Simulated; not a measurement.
# Rh: stress in a strained cell

Rh is deformed so: equal xy, yz and zx engineering shear strains of +1 %. What stress and forces result, by LAPW, PAW and all-electron datasets made for the crystal?

Program: an electronic-structure code. Level of theory: DFT LDA, scalar-relativistic. These are calculated values, not measurements.

### Step 1. The structure to begin with

Symmetry: Fm-3m, No. 225, cubic system. Conventional cell: a = 3.803 Å, b = 3.803 Å, c = 3.803 Å, α = 90.00°, β = 90.00°, γ = 90.00°. Rh (site symmetry m-3m) has 12 Rh at 2.69 Å as nearest neighbours.

Coordinates:

```cif
data_structure
_symmetry_space_group_name_H-M 'P 1'
_symmetry_Int_Tables_number 1
_cell_length_a 2.6892
_cell_length_b 2.6892
_cell_length_c 2.6892
_cell_angle_alpha 60.000
_cell_angle_beta 60.000
_cell_angle_gamma 60.000
_cell_volume 13.75
loop_
_atom_site_label
_atom_site_type_symbol
_atom_site_fract_x
_atom_site_fract_y
_atom_site_fract_z
_atom_site_occupancy
Rh1 Rh 0.00000 0.00000 0.00000 1
```

### Step 2. The deformed structure

Space group Fm-3m before, R-3m after.

### Step 3. Full-potential LAPW

File input.yaml:

```yaml
crystal:
  lattice:
    - [0.0190155, 1.91105775, 1.91105775]
    - [1.91105775, 0.0190155, 1.91105775]
    - [1.91105775, 1.91105775, 0.0190155]
  atoms:
    - { symbol: Rh, position: [0.0, 0.0, 0.0] }
kpoints:
  mp_grid: { grid: [16, 16, 16] }
  band_path:
    path:
      - [0.0, 0.0, 0.0]
      - [0.5, 0.5, 0.5]
      - [0.247543133, 0.5, 0.752456867]
      - [-0.247543133, 0.247543133, 0.5]
      - [0.0, 0.0, 0.5]
      - [0.0, 0.0, 0.0]
      - [-0.3737715665, 0.0, 0.3737715665]
      - [0.0, 0.3737715665, 0.6262284335]
      - [0.0, 0.5, 0.5]
    npoints: 5
scf:
  occupations: { method: fermi_dirac, width: 0.03 }
hamiltonian:
  xc: lda
  pseudopotentials: { kind: all_electron, lapw: { basis_error: 0.00025 } }
output:
  forces: true
  stress: true
  eigenvalues: true
```

The run is started by

```console
> dft run input.yaml --threads 1 --pin off --max-ram 3072MiB --backend cpu --events-out ev --progress --plain --runs-dir out
```

The program printed (excerpt; [...] marks lines left out):

```text
LAPW: plane waves up to 9.174 Å⁻¹, error target 2.5e-4 eV per atom; small_component_spin mean_spin; Rh in spheres of 1.338 Å, 27 of its electrons in bands, Dirac shells []
[...]
Pseudopotentials: kind: all_electron
Pseudopotential: Rh, LAPW, valence charge 27, Koelling and Harmon's equation, gaussian nucleus
Functional definition: SPW92
[...]
Crystal: 1 atoms, lattice volume = 13.751 Å³
Basis set: ecut = 320.6304281520683 eV, 169 PW (Γ), exchange–correlation at level 2
Bands: 18, of which v1, the nominal top of the filled ones, is band 14 counted from 1 (13 counted from 0)
Symmetry: 12 space group operations
Space group: R-3m (ITA 166), of the structure as read, at distance tolerance 2.4e-5 Å
k-points: 417 of 4096
[...]
SCF iter   1: F=—  HF=-130063.724404 eV  |F-HF|=—  |Δ(HF+E_count)|=         —  Δρ=3.93e-2  dr2=1.06e-1  ethr=3.91e-4  ⟨swp⟩=2.9  Hψ=49147  notcnv=0
[...]
the basis was enlarged: its passes take 942.0 KiB over the memory plan, 1 of 1 planned eigensolver slots
[...]
SCF iter   6: F=-130063.177422 eV  HF=-130063.177422 eV  |F-HF|=1.28e-8  |Δ(HF+E_count)|=   1.39e-7  Δρ=3.68e-6  dr2=1.16e-9  ethr=1.79e-9  ⟨swp⟩=2.1  Hψ=20814  notcnv=0
[...]
NSCF: frozen V_eff on 41 k-points
SCF converged after 6 iterations
Free energy (F): -130063.177422 eV
[...]
E sigma→0 (E₀):  -130063.175189 eV
Entropy (-TS):   -0.004465 eV (-4.465 meV/atom)
Fermi energy:    24.247469 eV
[...]
--- Forces (eV/Å), atoms counted from 1 ---
  atom   1  Rh    -0.00000000     0.00000000    -0.00000000
[...]
--- Stress (GPa, compression-positive) ---
      -11.102773      -1.850137      -1.850137
       -1.850137     -11.102773      -1.850137
       -1.850137      -1.850137     -11.102773
  P = ⅓ Tr σ = -11.1028 GPa (-111.028 kbar)
--- Band table (eV; the first three rows and the last of 417) ---
  k-point 0: bands = ["-272.8483", "-272.8483", "-272.8419", "-272.8154", "-272.8154", "-54.4582", "-21.9851", "-21.9791", "-21.9791", "16.2017", "21.0267", "21.2070", "21.2070", "23.2789", "23.2789", "40.0178", "45.0033", "45.4649"]
[...]
```

Run time: 24 s. Hardware: 1 thread of Intel Xeon 6975P-C (Granite Rapids), shared host; peak memory 0.68 GiB.

Read from it: pressure -11.10 GPa; no gap.

### Step 4. PAW on the default files

File input.yaml:

```yaml
crystal:
  lattice:
    - [0.0190155, 1.91105775, 1.91105775]
    - [1.91105775, 0.0190155, 1.91105775]
    - [1.91105775, 1.91105775, 0.0190155]
  atoms:
    - { symbol: Rh, position: [0.0, 0.0, 0.0] }
kpoints:
  mp_grid: { grid: [16, 16, 16] }
scf:
  occupations: { method: fermi_dirac, width: 0.03 }
hamiltonian:
  xc: lda
  pseudopotentials: { kind: paw }
output:
  forces: true
  stress: true
  eigenvalues: true
  efg: { contact_densities: true }
```

The run is started by

```console
> dft run input.yaml --threads 1 --pin off --max-ram 3072MiB --backend cpu --events-out ev --progress --plain --runs-dir out
```

The program printed (excerpt; [...] marks lines left out):

```text
Rh: output.efg is read without spin–orbit coupling, which moves field gradients at and beside such atoms by some per cent and up to a factor of two; PAW files take it under magnetization.noncollinear and magnetization.spin_orbit
[...]
Pseudopotentials: kind: paw
Pseudopotential: Rh, paw, valence charge 17, recommended cutoff 420 eV (normal)
[... 1 set-up line as earlier in the session ...]
[...]
Crystal: 1 atoms, lattice volume = 13.751 Å³
Basis set: ecut = 420 eV, 283 PW (Γ)
Bands: 13, of which v1, the nominal top of the filled ones, is band 9 counted from 1 (8 counted from 0)
[... 2 set-up lines as earlier in the session ...]
k-points: 417 of 4096
[...]
SCF iter   1: F=—  HF=-6278.630865 eV  |F-HF|=—  |Δ(HF+E_count)|=         —  Δρ=1.06e-2  dr2=9.07e-3  ethr=1.77e-3  ⟨swp⟩=5.1  Hψ=30129  notcnv=0
[...]
SCF converged after 6 iterations
Free energy (F): -6278.628288 eV
[...]
E sigma→0 (E₀):  -6278.626051 eV
Entropy (-TS):   -0.004474 eV (-4.474 meV/atom)
Fermi energy:    22.052753 eV
[...]
--- Forces (eV/Å), atoms counted from 1 ---
  atom   1  Rh     0.00000000    -0.00000000     0.00000000
[...]
--- Stress (GPa, compression-positive) ---
      -11.127815      -1.849155      -1.849155
       -1.849155     -11.127815      -1.849155
       -1.849155      -1.849155     -11.127815
  P = ⅓ Tr σ = -11.1278 GPa (-111.278 kbar)
--- PAW observables at the nuclei: V_zz in 10²¹ V/m², potentials from the cell's mean, atoms counted from 1 ---
  atom   1  Rh V_zz =    -0.022199   η = 0.0000   by run symmetry: allowed
            electrostatic potential = -7029.672318 V   contact ρ = 786617.384673 e/Å³
--- Band table (eV; the first three rows and the last of 417) ---
  k-point 0: bands = ["-56.6672", "-24.1972", "-24.1919", "-24.1919", "14.0078", "18.8335", "19.0132", "19.0132", "21.0829", "21.0829", "37.8465", "42.8229", "43.2838"]
[...]
```

Wall time 2.8 s (1 thread of Intel Xeon 6975P-C (Granite Rapids), shared host); peak memory 0.44 GiB.

This run gives: pressure -11.13 GPa; no gap; Vzz Rh -0.02 (η = 0.00) (10²¹ V/m²).

### Step 5. All-electron PAW on datasets made for the crystal

Edit input.yaml of step 4 so:

```diff
@@ -13,3 +13,3 @@
   xc: lda
-  pseudopotentials: { kind: paw }
+  pseudopotentials: { kind: all_electron, datasets: crystal }
 output:
```

The run is started by

```console
> dft run input.yaml --threads 1 --pin off --max-ram 3072MiB --backend cpu --events-out ev --progress --plain --runs-dir out
```

The program printed (excerpt; [...] marks lines left out):

```text
[...]
Rh: output.efg is read without spin–orbit coupling, which moves field gradients at and beside such atoms by some per cent and up to a factor of two; PAW files take it under magnetization.noncollinear and magnetization.spin_orbit
[...]
[... 1 set-up line as earlier in the session ...]
Pseudopotential: Rh, paw, valence charge 17, recommended cutoff 300 eV (normal), Koelling and Harmon's equation, gaussian nucleus
[... 1 set-up line as earlier in the session ...]
[...]
Crystal: 1 atoms, lattice volume = 13.751 Å³
Basis set: ecut = 300 eV, 169 PW (Γ)
Bands: 9, of which v1, the nominal top of the filled ones, is band 5 counted from 1 (4 counted from 0)
[... 2 set-up lines as earlier in the session ...]
k-points: 417 of 4096
[...]
Fermi energy:    24.247598 eV
[...]
  The terms above E_closure are by the made datasets' own strengths, without shells solved beside the bands.
--- Forces (eV/Å), atoms counted from 1 ---
  atom   1  Rh    -0.00000000    -0.00000000    -0.00000000
[...]
--- Stress (GPa, compression-positive) ---
      -11.103128      -1.850226      -1.850226
       -1.850226     -11.103128      -1.850226
       -1.850226      -1.850226     -11.103128
  P = ⅓ Tr σ = -11.1031 GPa (-111.031 kbar)
  It holds what live shells' own plane waves past their cutoff add
--- PAW observables at the nuclei: V_zz in 10²¹ V/m², potentials from the cell's mean, atoms counted from 1 ---
  atom   1  Rh V_zz =    -0.007203   η = 0.0000   by run symmetry: allowed
            electrostatic potential = -7025.564954 V   contact ρ = 786629.583975 e/Å³
--- Band table (eV; the first three rows and the last of 417) ---
  k-point 0: bands = ["16.2017", "21.0268", "21.2071", "21.2071", "23.2790", "23.2790", "40.0179"]
[...]
```

It took 9.9 s on 1 thread of Intel Xeon 6975P-C (Granite Rapids), shared host; peak memory 0.54 GiB.

In short: pressure -11.10 GPa; no gap.

### Step 6. Side by side

Stress (GPa, compression positive):

```csv
method,xx,yy,zz,yz,xz,xy
LAPW,-11.10,-11.10,-11.10,-1.85,-1.85,-1.85
PAW,-11.13,-11.13,-11.13,-1.85,-1.85,-1.85
crystal datasets,-11.10,-11.10,-11.10,-1.85,-1.85,-1.85
```

```
          method  pressure (GPa)  Vzz Rh (10²¹ V/m²)  SCF cycles, all passes
            LAPW          -11.10                   –                       6
             PAW          -11.13               -0.02                       6
crystal datasets          -11.10               -0.01                       8
```

### Step 7. Outcome

```
                                 quantity                                                 value
                                 pressure  LAPW -11.10, PAW -11.13, crystal datasets -11.10 GPa
largest shear or deviatoric stress (LAPW)                                              1.85 GPa
```

**Reading.** The largest part of the stress beyond the pressure is 1.85 GPa in size. No run of the undeformed cell stands beside it, so the pressure holds what the given cell had before the change. PAW: stress within 0.03 GPa of LAPW. Crystal datasets: stress within 0.01 GPa of LAPW.
